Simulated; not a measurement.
**AlN₃ (triplet): from a generated start to a stationary point**

Aim: relax a generated start of AlN₃ (triplet) and see which bonds hold.

Program: an electronic-structure code, Gaussian basis. Level of theory: UKS PBE0/def2-TZVP. These are calculated values, not measurements.

### 1 Where the work starts

4 atoms, charge 0, spin multiplicity 3.

Atoms are counted from 1 here; the program's logs count them from 0.

Bond lengths: Al1–N2 1.948 Å, Al1–N3 1.696 Å, Al1–N4 1.948 Å, N2–N4 1.191 Å. Angles: N2–Al1–N3 162.2°, N2–Al1–N4 35.6°, N3–Al1–N4 162.2°, Al1–N2–N4 72.2°, Al1–N4–N2 72.2°.

The start was built by rule and, where that kept it together, relaxed with GFN2-xTB. Sticks and bond lists go by distance. 

### 2 The run

in.yaml reads:

```yaml
crystal:
  periodic: [false, false, false]
  atoms:
    - {symbol: Al, position_ang: [-0.206291, 0.352072, -0.018701]}
    - {symbol: N, position_ang: [1.243585, -0.944554, 0.080071]}
    - {symbol: N, position_ang: [-1.062916, 1.814052, -0.096359]}
    - {symbol: N, position_ang: [0.216717, -1.547706, 0.052312]}
basis:
  gaussian: {orbitals: def2-TZVP}
magnetization: {spin_polarized: true, initial_magnetization: 2}
hamiltonian: {xc: pbe0}
relax: {f_tol: 0.004, max_steps: 80}
```

On the command line:

```
> dft run in.yaml --threads 1 --pin off --events-out ev --progress --plain --max-ram 2176MiB
```

Log:

```text
Functional definition: PBE0
  name "PBE0"
  cite "Adamo & Barone, J. Chem. Phys. 110, 6158 (1999) doi:10.1063/1.478522"
  cite "Perdew, Burke & Ernzerhof, Phys. Rev. Lett. 77, 3865 (1996) doi:10.1103/PhysRevLett.77.3865"
  parent pbe
  parameter a = 0.25
  parameter kappa = 0.804
  parameter beta = 0.06672455060314922
  exchange = (1 - a)*pbe_x(kappa = kappa, mu = beta*pi^2/3) + a*exact_x
  correlation = pbe_c(beta = beta)
744 factors; their error is unknown
mean field evaluation 1: about -11047.0794 eV, gradient 4.2e1 eV
mean field evaluation 2: about -10989.7688 eV, gradient 8.8e1 eV
mean field evaluation 4: about -11055.3562 eV, gradient 6.2e0 eV
mean field evaluation 8: about -11055.5593 eV, gradient 1.7e-1 eV
mean field evaluation 16: about -11055.5851 eV, gradient 2.5e-3 eV
mean field evaluation 32: about -11055.6006 eV, gradient 2.0e0 eV
mean field -11055.62079469 eV, -406.2865704359 hartree, gradient 4.1e-8 eV, S^2 2.010905; 5 other end points of the search recorded, 0 dependent functions left out
the calculation of the forces begins
reference -11055.62082060 eV, -406.2865713881 hartree; 18, 16 occupied and 112, 114 virtual orbitals, 744 factors
relax step   1: F+E_penalty+E_count = -11055.62079469 eV  Δ(F+E_penalty+E_count) = +0.000e0 eV  max|allowed force component| = 1.061e0 eV/Å  Δτ_max = 0.0000 Å  (254 SCF iters, accepted)
these checks for a lower state are left out or cut short: starts, cluster_reference, orbital_swaps, neighbouring_geometries, increment
744 factors; their error is unknown
mean field evaluation 64: about -11055.6184 eV, gradient 5.7e-3 eV
mean field -11055.64397688 eV, -406.2874223658 hartree, gradient 6.2e-6 eV, S^2 2.011428; 0 other end points of the search recorded, 0 dependent functions left out
the calculation of the forces begins
reference -11055.64400279 eV, -406.2874233177 hartree; 18, 16 occupied and 112, 114 virtual orbitals, 744 factors
relax step   2: F+E_penalty+E_count = -11055.64397688 eV  Δ(F+E_penalty+E_count) = -2.318e-2 eV  max|allowed force component| = 5.282e-1 eV/Å  Δτ_max = 0.0173 Å  (61 SCF iters, accepted)
these checks for a lower state are left out or cut short: starts, cluster_reference, orbital_swaps, neighbouring_geometries, increment
744 factors; their error is unknown
mean field -11055.65110100 eV, -406.2876841724 hartree, gradient 6.8e-6 eV, S^2 2.012120; 0 other end points of the search recorded, 0 dependent functions left out
the calculation of the forces begins
reference -11055.65112690 eV, -406.2876851240 hartree; 18, 16 occupied and 112, 114 virtual orbitals, 744 factors
relax step   3: F+E_penalty+E_count = -11055.65110100 eV  Δ(F+E_penalty+E_count) = -7.124e-3 eV  max|allowed force component| = 2.845e-2 eV/Å  Δτ_max = 0.0186 Å  (62 SCF iters, accepted)
these checks for a lower state are left out or cut short: starts, cluster_reference, orbital_swaps, neighbouring_geometries, increment
744 factors; their error is unknown
mean field evaluation 96: about -11055.6511 eV, gradient 9.9e-5 eV
mean field -11055.65113284 eV, -406.2876853426 hartree, gradient 7.0e-6 eV, S^2 2.012165; 0 other end points of the search recorded, 0 dependent functions left out
the calculation of the forces begins
reference -11055.65115874 eV, -406.2876862942 hartree; 18, 16 occupied and 112, 114 virtual orbitals, 744 factors
relax step   4: F+E_penalty+E_count = -11055.65113284 eV  Δ(F+E_penalty+E_count) = -3.184e-5 eV  max|allowed force component| = 2.554e-3 eV/Å  Δτ_max = 0.0014 Å  (61 SCF iters, accepted)
744 factors; their error is unknown
mean field evaluation 128: about -11055.5845 eV, gradient 2.0e-1 eV
mean field evaluation 160: about -11055.6334 eV, gradient 1.1e-1 eV
mean field -11055.65113284 eV, -406.2876853426 hartree, gradient 6.5e-6 eV, S^2 2.012165; 5 other end points of the search recorded, 0 dependent functions left out
the calculation of the forces begins
reference -11055.65115874 eV, -406.2876862942 hartree; 18, 16 occupied and 112, 114 virtual orbitals, 744 factors
Total energy: -11055.65115874 eV, -406.2876862942 hartree
Atom 0 at    -0.204364     0.348783    -0.018526 Å, force    -0.001496     0.002554    -0.000136 eV/Å
Atom 1 at     1.247508    -0.961677     0.080716 Å, force     0.001390    -0.000838     0.000083 eV/Å
Atom 2 at    -1.081780     1.846247    -0.098069 Å, force     0.000054    -0.000093     0.000005 eV/Å
Atom 3 at     0.229731    -1.559489     0.053203 Å, force     0.000052    -0.001623     0.000047 eV/Å
Dipole moment:     0.361772    -0.617428     0.032796 e Å
```

Wall time 72 s (1 thread of Intel Xeon 6975P-C, shared host); peak memory 0.35 GiB.

Along the way:

| step | energy from step 1 (eV) | largest force component (eV/Å) |
| --- | --- | --- |
| 1 | 0.0000 | 1.0615 |
| 2 | -0.0232 | 0.5282 |
| 3 | -0.0303 | 0.0284 |
| 4 | -0.0303 | 0.0026 |

Distances of close pairs at the start and the end, largest changes first:

| bond | before (Å) | after (Å) | change (Å) |
| --- | --- | --- | --- |
| Al1–N3 | 1.696 | 1.737 | +0.041 |
| Al1–N2 | 1.948 | 1.958 | +0.011 |
| Al1–N4 | 1.948 | 1.958 | +0.011 |
| N2–N4 | 1.191 | 1.181 | -0.011 |

Mulliken charges at the end point, from the report:

| atom | value (e) |
| --- | --- |
| Al1 | 0.46 |
| N2 | -0.05 |
| N3 | -0.36 |
| N4 | -0.05 |

At the end: Bond lengths: Al1–N2 1.958 Å, Al1–N3 1.737 Å, Al1–N4 1.958 Å, N2–N4 1.181 Å. Angles: N2–Al1–N3 162.5°, N2–Al1–N4 35.1°, N3–Al1–N4 162.5°, Al1–N2–N4 72.5°, Al1–N4–N2 72.5°.

### 3 Outcome

| quantity | value |
| --- | --- |
| steps | 4 |
| energy gained | 0.030 eV |
| shift from the start (rms) | 0.023 Å |
| total energy | -11055.6512 eV |
| dipole moment | 3.44 D |
| ⟨S²⟩ | 2.012 |

What this shows: The bonds of the start are those of the end. Al1–N3 went from 1.696 to 1.737 Å. No vibrations were run, so this is a stationary point, not a proven minimum, and this spin need not be the ground state's.
